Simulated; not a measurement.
# BGeHCl (quartet): B97M-V, PBE0 over a scan of the distance B2–Ge3, cc-pVDZ

Aim: run BGeHCl (quartet) with these functionals over a scan of the distance B2–Ge3, and hold them against the top wave-function level at the same points.

Method: cc-pVDZ, all electrons in the functionals; program: unnamed code, Gaussian basis.

Plan: B97M-V, PBE0, at 1.643 Å; 1.832 Å; 2.007 Å; 2.201 Å; 2.449 Å; 2.714 Å; 3.225 Å; 3.789 Å; 4.484 Å; 5.362 Å; 6.812 Å.

23 further runs of the same task are left out: 1 for a mislabelled method, 18 that didn't finish, 4 set aside as unsound or not needed.

## (1) The system

The geometry derives from a PBE0/def2-TZVP stationary point (not a proven minimum). One bond is set to the value named and the two fragments are kept rigid. No spin-orbit coupling is included. The filled d shell of Ge may be among the frozen orbitals whatever the setting's name suggests; the logs give the count.

4 atoms, charge 0, spin multiplicity 4.

Atoms are counted from 1 here; the program's logs count them from 0.

Bond lengths: Cl1–B2 1.724 Å, B2–Ge3 2.007 Å, Ge3–H4 1.547 Å. Angles: Cl1–B2–Ge3 123.1°, B2–Ge3–H4 123.1°.

No dispersion term is added; B97M-V holds VV10 nonlocal correlation.

The geometry shown and the zero of energy belong to the point 2.007 Å. The yardstick, UCCSDT(Q), and other wave-function levels (R restricted, U unrestricted, valence and pair active spaces) come from earlier runs.

## (2) B97M-V, 1.643 Å

in.yaml

```yaml
crystal:
  periodic: [false, false, false]
  atoms:
    - {symbol: Cl, position_ang: [0.000000, -0.198712, 1.959368]}
    - {symbol: B, position_ang: [0.000000, 0.694684, 0.484486]}
    - {symbol: Ge, position_ang: [0.000000, -0.017304, -0.996231]}
    - {symbol: H, position_ang: [0.000000, 0.785449, -2.318615]}
basis:
  gaussian: {orbitals: cc-pVDZ}
magnetization: {spin_polarized: true, initial_magnetization: 3}
hamiltonian: {xc: {name: B97M-V}}
```

Launch:

```bash
$ dft run in.yaml --threads 1 --pin off --events-out ev --progress --plain --max-ram 2393MiB
```

The program printed (excerpt; [...] marks lines left out):

```text
Functional definition: B97M-V
  name "B97M-V"
  cite "Mardirossian & Head-Gordon, J. Chem. Phys. 142, 074111 (2015) doi:10.1063/1.4907719"
  cite "Becke, J. Chem. Phys. 107, 8554 (1997) doi:10.1063/1.475007"
  cite "Vydrov & Van Voorhis, J. Chem. Phys. 133, 244103 (2010) doi:10.1063/1.3521275"
  # Of w^i u^j: cxij and so on, Table III.
[...]
  gx(w, u) = cx00 + cx01*u + cx02*u^2 + (cx10 + cx11*u)*w
  gss(w, u) = css00 + css02*u^2 + css10*w + (css32*w^3 + css42*w^4)*u^2
  gos(w, u) = cos00 + cos01*u + cos03*u^3 + cos10*w + cos32*w^3*u^2
[...]
      + integral(e_c_pw_mod_opposite_spin*gos(b97_w_opposite, b97_u_opposite)) + vv10(b, c)
698 factors; integrals over basis functions are off by at most 1.0e-3 eV
[...]
mean field -69714.07248038 eV, -2561.9449097583 hartree, gradient 4.2e-5 eV, S^2 3.755494; 0 other end points of the search recorded, 0 dependent functions left out
reference -69714.07252350 eV, -2561.9449113432 hartree; 29, 26 occupied and 35, 38 virtual orbitals, 698 factors
Total energy: -69714.07252350 eV, -2561.9449113432 hartree
```

It took 9 s on 1 thread of Arm Neoverse V1, shared host.

From the report: ⟨S²⟩ of the determinant 3.755 (pure quartet: 3.75).

## (3) B97M-V, 1.832 Å

in.yaml

```yaml
crystal:
  periodic: [false, false, false]
  atoms:
    - {symbol: Cl, position_ang: [0.000000, -0.148409, 2.063983]}
    - {symbol: B, position_ang: [0.000000, 0.744987, 0.589101]}
    - {symbol: Ge, position_ang: [0.000000, -0.048904, -1.061948]}
    - {symbol: H, position_ang: [0.000000, 0.753849, -2.384332]}
basis:
  gaussian: {orbitals: cc-pVDZ}
magnetization: {spin_polarized: true, initial_magnetization: 3}
hamiltonian: {xc: {name: B97M-V}}
```

The command is unchanged.

The program printed (excerpt; [...] marks lines left out):

```text
Functional definition: B97M-V
  name "B97M-V"
  cite "Mardirossian & Head-Gordon, J. Chem. Phys. 142, 074111 (2015) doi:10.1063/1.4907719"
  cite "Becke, J. Chem. Phys. 107, 8554 (1997) doi:10.1063/1.475007"
  cite "Vydrov & Van Voorhis, J. Chem. Phys. 133, 244103 (2010) doi:10.1063/1.3521275"
  # Of w^i u^j: cxij and so on, Table III.
[...]
  gx(w, u) = cx00 + cx01*u + cx02*u^2 + (cx10 + cx11*u)*w
[...]
      + integral(e_c_pw_mod_opposite_spin*gos(b97_w_opposite, b97_u_opposite)) + vv10(b, c)
698 factors; integrals over basis functions are off by at most 1.0e-3 eV
[...]
mean field -69715.44747661 eV, -2561.9954399379 hartree, gradient 3.9e-5 eV, S^2 3.755622; 0 other end points of the search recorded, 0 dependent functions left out
reference -69715.44752043 eV, -2561.9954415481 hartree; 29, 26 occupied and 35, 38 virtual orbitals, 698 factors
Total energy: -69715.44752043 eV, -2561.9954415481 hartree
```

It took 9 s on 1 thread of Arm Neoverse V1, shared host.

From the report: ⟨S²⟩ of the determinant 3.756 (pure quartet: 3.75).

## (4) B97M-V, 2.007 Å

in.yaml

```yaml
crystal:
  periodic: [false, false, false]
  atoms:
    - {symbol: Cl, position_ang: [0.000000, -0.101777, 2.160962]}
    - {symbol: B, position_ang: [0.000000, 0.791619, 0.686080]}
    - {symbol: Ge, position_ang: [0.000000, -0.078196, -1.122868]}
    - {symbol: H, position_ang: [0.000000, 0.724557, -2.445252]}
basis:
  gaussian: {orbitals: cc-pVDZ}
magnetization: {spin_polarized: true, initial_magnetization: 3}
hamiltonian: {xc: {name: B97M-V}}
```

The command is unchanged.

The program printed (excerpt; [...] marks lines left out):

```text
Functional definition: B97M-V
  name "B97M-V"
  cite "Mardirossian & Head-Gordon, J. Chem. Phys. 142, 074111 (2015) doi:10.1063/1.4907719"
  cite "Becke, J. Chem. Phys. 107, 8554 (1997) doi:10.1063/1.475007"
  cite "Vydrov & Van Voorhis, J. Chem. Phys. 133, 244103 (2010) doi:10.1063/1.3521275"
  # Of w^i u^j: cxij and so on, Table III.
[...]
  gx(w, u) = cx00 + cx01*u + cx02*u^2 + (cx10 + cx11*u)*w
[...]
      + integral(e_c_pw_mod_opposite_spin*gos(b97_w_opposite, b97_u_opposite)) + vv10(b, c)
698 factors; integrals over basis functions are off by at most 1.1e-3 eV
[...]
mean field -69715.74533348 eV, -2562.0063859759 hartree, gradient 3.1e-5 eV, S^2 3.755846; 0 other end points of the search recorded, 0 dependent functions left out
reference -69715.74537808 eV, -2562.0063876150 hartree; 29, 26 occupied and 35, 38 virtual orbitals, 698 factors
Total energy: -69715.74537808 eV, -2562.0063876150 hartree
```

It took 11 s on 1 thread of Arm Neoverse V1, shared host.

From the report: ⟨S²⟩ of the determinant 3.756 (pure quartet: 3.75).

## (5) B97M-V, 2.201 Å

in.yaml

```yaml
crystal:
  periodic: [false, false, false]
  atoms:
    - {symbol: Cl, position_ang: [0.000000, -0.050198, 2.268231]}
    - {symbol: B, position_ang: [0.000000, 0.843198, 0.793349]}
    - {symbol: Ge, position_ang: [0.000000, -0.110597, -1.190252]}
    - {symbol: H, position_ang: [0.000000, 0.692156, -2.512636]}
basis:
  gaussian: {orbitals: cc-pVDZ}
magnetization: {spin_polarized: true, initial_magnetization: 3}
hamiltonian: {xc: {name: B97M-V}}
```

Same command.

The program printed (excerpt; [...] marks lines left out):

```text
Functional definition: B97M-V
  name "B97M-V"
  cite "Mardirossian & Head-Gordon, J. Chem. Phys. 142, 074111 (2015) doi:10.1063/1.4907719"
  cite "Becke, J. Chem. Phys. 107, 8554 (1997) doi:10.1063/1.475007"
  cite "Vydrov & Van Voorhis, J. Chem. Phys. 133, 244103 (2010) doi:10.1063/1.3521275"
  # Of w^i u^j: cxij and so on, Table III.
[...]
  gx(w, u) = cx00 + cx01*u + cx02*u^2 + (cx10 + cx11*u)*w
[...]
      + integral(e_c_pw_mod_opposite_spin*gos(b97_w_opposite, b97_u_opposite)) + vv10(b, c)
698 factors; integrals over basis functions are off by at most 1.1e-3 eV
[...]
mean field -69715.57729535 eV, -2562.0002106886 hartree, gradient 2.1e-5 eV, S^2 3.756217; 0 other end points of the search recorded, 0 dependent functions left out
reference -69715.57734085 eV, -2562.0002123609 hartree; 29, 26 occupied and 35, 38 virtual orbitals, 698 factors
Total energy: -69715.57734085 eV, -2562.0002123609 hartree
```

It took 10 s on 1 thread of Arm Neoverse V1, shared host.

From the report: ⟨S²⟩ of the determinant 3.756 (pure quartet: 3.75).

From 2.007 Å: +3.9 kcal/mol.

## (6) B97M-V, 2.449 Å

in.yaml

```yaml
crystal:
  periodic: [false, false, false]
  atoms:
    - {symbol: Cl, position_ang: [0.000000, 0.015808, 2.405504]}
    - {symbol: B, position_ang: [0.000000, 0.909204, 0.930622]}
    - {symbol: Ge, position_ang: [0.000000, -0.152061, -1.276484]}
    - {symbol: H, position_ang: [0.000000, 0.650692, -2.598868]}
basis:
  gaussian: {orbitals: cc-pVDZ}
magnetization: {spin_polarized: true, initial_magnetization: 3}
hamiltonian: {xc: {name: B97M-V}}
```

The command is unchanged.

The program printed (excerpt; [...] marks lines left out):

```text
Functional definition: B97M-V
  name "B97M-V"
  cite "Mardirossian & Head-Gordon, J. Chem. Phys. 142, 074111 (2015) doi:10.1063/1.4907719"
  cite "Becke, J. Chem. Phys. 107, 8554 (1997) doi:10.1063/1.475007"
  cite "Vydrov & Van Voorhis, J. Chem. Phys. 133, 244103 (2010) doi:10.1063/1.3521275"
  # Of w^i u^j: cxij and so on, Table III.
[...]
  gx(w, u) = cx00 + cx01*u + cx02*u^2 + (cx10 + cx11*u)*w
[...]
      + integral(e_c_pw_mod_opposite_spin*gos(b97_w_opposite, b97_u_opposite)) + vv10(b, c)
699 factors; integrals over basis functions are off by at most 1.1e-3 eV
[...]
mean field -69715.08726967 eV, -2561.9822025772 hartree, gradient 8.3e-5 eV, S^2 3.756805; 0 other end points of the search recorded, 0 dependent functions left out
reference -69715.08731615 eV, -2561.9822042852 hartree; 29, 26 occupied and 35, 38 virtual orbitals, 699 factors
Total energy: -69715.08731615 eV, -2561.9822042852 hartree
```

Wall time 9 s (1 thread of Arm Neoverse V1, shared host).

From the report: ⟨S²⟩ of the determinant 3.757 (pure quartet: 3.75).

From 2.007 Å: +15.2 kcal/mol.

## (7) B97M-V, 2.714 Å

in.yaml

```yaml
crystal:
  periodic: [false, false, false]
  atoms:
    - {symbol: Cl, position_ang: [0.000000, 0.086339, 2.552187]}
    - {symbol: B, position_ang: [0.000000, 0.979735, 1.077305]}
    - {symbol: Ge, position_ang: [0.000000, -0.196367, -1.368627]}
    - {symbol: H, position_ang: [0.000000, 0.606386, -2.691011]}
basis:
  gaussian: {orbitals: cc-pVDZ}
magnetization: {spin_polarized: true, initial_magnetization: 3}
hamiltonian: {xc: {name: B97M-V}}
```

Launched as before.

The program printed (excerpt; [...] marks lines left out):

```text
Functional definition: B97M-V
  name "B97M-V"
  cite "Mardirossian & Head-Gordon, J. Chem. Phys. 142, 074111 (2015) doi:10.1063/1.4907719"
  cite "Becke, J. Chem. Phys. 107, 8554 (1997) doi:10.1063/1.475007"
  cite "Vydrov & Van Voorhis, J. Chem. Phys. 133, 244103 (2010) doi:10.1063/1.3521275"
  # Of w^i u^j: cxij and so on, Table III.
[...]
  gx(w, u) = cx00 + cx01*u + cx02*u^2 + (cx10 + cx11*u)*w
[...]
      + integral(e_c_pw_mod_opposite_spin*gos(b97_w_opposite, b97_u_opposite)) + vv10(b, c)
700 factors; integrals over basis functions are off by at most 1.2e-3 eV
[...]
mean field -69714.52166510 eV, -2561.9614169923 hartree, gradient 3.8e-5 eV, S^2 3.757268; 6 other end points of the search recorded, 0 dependent functions left out
reference -69714.52171253 eV, -2561.9614187356 hartree; 29, 26 occupied and 35, 38 virtual orbitals, 700 factors
Total energy: -69714.52171253 eV, -2561.9614187356 hartree
```

Run time: 24 s. Hardware: 1 thread of Arm Neoverse V1, shared host.

From the report: ⟨S²⟩ of the determinant 3.757 (pure quartet: 3.75).

From 2.007 Å: +28.2 kcal/mol.

## (8) B97M-V, 3.225 Å

in.yaml

```yaml
crystal:
  periodic: [false, false, false]
  atoms:
    - {symbol: Cl, position_ang: [0.000000, 0.222344, 2.835035]}
    - {symbol: B, position_ang: [0.000000, 1.115740, 1.360153]}
    - {symbol: Ge, position_ang: [0.000000, -0.281802, -1.546306]}
    - {symbol: H, position_ang: [0.000000, 0.520951, -2.868690]}
basis:
  gaussian: {orbitals: cc-pVDZ}
magnetization: {spin_polarized: true, initial_magnetization: 3}
hamiltonian: {xc: {name: B97M-V}}
```

The command is unchanged.

The program printed (excerpt; [...] marks lines left out):

```text
Functional definition: B97M-V
  name "B97M-V"
  cite "Mardirossian & Head-Gordon, J. Chem. Phys. 142, 074111 (2015) doi:10.1063/1.4907719"
  cite "Becke, J. Chem. Phys. 107, 8554 (1997) doi:10.1063/1.475007"
  cite "Vydrov & Van Voorhis, J. Chem. Phys. 133, 244103 (2010) doi:10.1063/1.3521275"
  # Of w^i u^j: cxij and so on, Table III.
[...]
  gx(w, u) = cx00 + cx01*u + cx02*u^2 + (cx10 + cx11*u)*w
[...]
      + integral(e_c_pw_mod_opposite_spin*gos(b97_w_opposite, b97_u_opposite)) + vv10(b, c)
700 factors; integrals over basis functions are off by at most 1.2e-3 eV
[...]
mean field -69713.66892201 eV, -2561.9300792618 hartree, gradient 1.1e-5 eV, S^2 3.761349; 10 other end points of the search recorded, 0 dependent functions left out
reference -69713.66897112 eV, -2561.9300810666 hartree; 29, 26 occupied and 35, 38 virtual orbitals, 700 factors
Total energy: -69713.66897112 eV, -2561.9300810666 hartree
```

Run time: 39 s. Hardware: 1 thread of Arm Neoverse V1, shared host.

From the report: ⟨S²⟩ of the determinant 3.761 (pure quartet: 3.75).

From 2.007 Å: +47.9 kcal/mol.

## (9) B97M-V, 3.789 Å

in.yaml

```yaml
crystal:
  periodic: [false, false, false]
  atoms:
    - {symbol: Cl, position_ang: [0.000000, 0.372455, 3.147220]}
    - {symbol: B, position_ang: [0.000000, 1.265851, 1.672338]}
    - {symbol: Ge, position_ang: [0.000000, -0.376099, -1.742413]}
    - {symbol: H, position_ang: [0.000000, 0.426654, -3.064797]}
basis:
  gaussian: {orbitals: cc-pVDZ}
magnetization: {spin_polarized: true, initial_magnetization: 3}
hamiltonian: {xc: {name: B97M-V}}
```

Launched as before.

The program printed (excerpt; [...] marks lines left out):

```text
Functional definition: B97M-V
  name "B97M-V"
  cite "Mardirossian & Head-Gordon, J. Chem. Phys. 142, 074111 (2015) doi:10.1063/1.4907719"
  cite "Becke, J. Chem. Phys. 107, 8554 (1997) doi:10.1063/1.475007"
  cite "Vydrov & Van Voorhis, J. Chem. Phys. 133, 244103 (2010) doi:10.1063/1.3521275"
  # Of w^i u^j: cxij and so on, Table III.
[...]
  gx(w, u) = cx00 + cx01*u + cx02*u^2 + (cx10 + cx11*u)*w
[...]
      + integral(e_c_pw_mod_opposite_spin*gos(b97_w_opposite, b97_u_opposite)) + vv10(b, c)
700 factors; integrals over basis functions are off by at most 1.2e-3 eV
[...]
mean field -69713.25514964 eV, -2561.9148734078 hartree, gradient 3.1e-5 eV, S^2 3.761734; 11 other end points of the search recorded, 0 dependent functions left out
reference -69713.25520032 eV, -2561.9148752701 hartree; 29, 26 occupied and 35, 38 virtual orbitals, 700 factors
Total energy: -69713.25520032 eV, -2561.9148752701 hartree
```

Wall time 86 s (1 thread of Arm Neoverse V1, shared host).

From the report: ⟨S²⟩ of the determinant 3.762 (pure quartet: 3.75).

From 2.007 Å: +57.4 kcal/mol.

## (10) B97M-V, 4.484 Å

in.yaml

```yaml
crystal:
  periodic: [false, false, false]
  atoms:
    - {symbol: Cl, position_ang: [0.000000, 0.557432, 3.531915]}
    - {symbol: B, position_ang: [0.000000, 1.450828, 2.057033]}
    - {symbol: Ge, position_ang: [0.000000, -0.492297, -1.984070]}
    - {symbol: H, position_ang: [0.000000, 0.310456, -3.306454]}
basis:
  gaussian: {orbitals: cc-pVDZ}
magnetization: {spin_polarized: true, initial_magnetization: 3}
hamiltonian: {xc: {name: B97M-V}}
```

Launched as before.

The program printed (excerpt; [...] marks lines left out):

```text
Functional definition: B97M-V
  name "B97M-V"
  cite "Mardirossian & Head-Gordon, J. Chem. Phys. 142, 074111 (2015) doi:10.1063/1.4907719"
  cite "Becke, J. Chem. Phys. 107, 8554 (1997) doi:10.1063/1.475007"
  cite "Vydrov & Van Voorhis, J. Chem. Phys. 133, 244103 (2010) doi:10.1063/1.3521275"
  # Of w^i u^j: cxij and so on, Table III.
[...]
  gx(w, u) = cx00 + cx01*u + cx02*u^2 + (cx10 + cx11*u)*w
[...]
      + integral(e_c_pw_mod_opposite_spin*gos(b97_w_opposite, b97_u_opposite)) + vv10(b, c)
700 factors; integrals over basis functions are off by at most 1.2e-3 eV
[...]
mean field -69713.12368612 eV, -2561.9100422125 hartree, gradient 1.5e-5 eV, S^2 3.752777; 9 other end points of the search recorded, 0 dependent functions left out
reference -69713.12373918 eV, -2561.9100441625 hartree; 29, 26 occupied and 35, 38 virtual orbitals, 700 factors
Total energy: -69713.12373918 eV, -2561.9100441625 hartree
```

It took 1.9 min on 1 thread of Arm Neoverse V1, shared host.

From the report: ⟨S²⟩ of the determinant 3.753 (pure quartet: 3.75).

From 2.007 Å: +60.5 kcal/mol.

## (11) B97M-V, 5.362 Å

in.yaml

```yaml
crystal:
  periodic: [false, false, false]
  atoms:
    - {symbol: Cl, position_ang: [0.000000, 0.791116, 4.017905]}
    - {symbol: B, position_ang: [0.000000, 1.684512, 2.543023]}
    - {symbol: Ge, position_ang: [0.000000, -0.639092, -2.289358]}
    - {symbol: H, position_ang: [0.000000, 0.163661, -3.611742]}
basis:
  gaussian: {orbitals: cc-pVDZ}
magnetization: {spin_polarized: true, initial_magnetization: 3}
hamiltonian: {xc: {name: B97M-V}}
```

Same command.

The program printed (excerpt; [...] marks lines left out):

```text
Functional definition: B97M-V
  name "B97M-V"
  cite "Mardirossian & Head-Gordon, J. Chem. Phys. 142, 074111 (2015) doi:10.1063/1.4907719"
  cite "Becke, J. Chem. Phys. 107, 8554 (1997) doi:10.1063/1.475007"
  cite "Vydrov & Van Voorhis, J. Chem. Phys. 133, 244103 (2010) doi:10.1063/1.3521275"
  # Of w^i u^j: cxij and so on, Table III.
[...]
  gx(w, u) = cx00 + cx01*u + cx02*u^2 + (cx10 + cx11*u)*w
[...]
      + integral(e_c_pw_mod_opposite_spin*gos(b97_w_opposite, b97_u_opposite)) + vv10(b, c)
700 factors; integrals over basis functions are off by at most 1.2e-3 eV
[...]
mean field -69713.07580978 eV, -2561.9082827896 hartree, gradient 4.0e-6 eV, S^2 3.751799; 16 other end points of the search recorded, 0 dependent functions left out
reference -69713.07586609 eV, -2561.9082848588 hartree; 29, 26 occupied and 35, 38 virtual orbitals, 700 factors
Total energy: -69713.07586609 eV, -2561.9082848588 hartree
```

Wall time 2.5 min (1 thread of Arm Neoverse V1, shared host).

From the report: ⟨S²⟩ of the determinant 3.752 (pure quartet: 3.75).

From 2.007 Å: +61.6 kcal/mol.

[end of part 1 of 3]
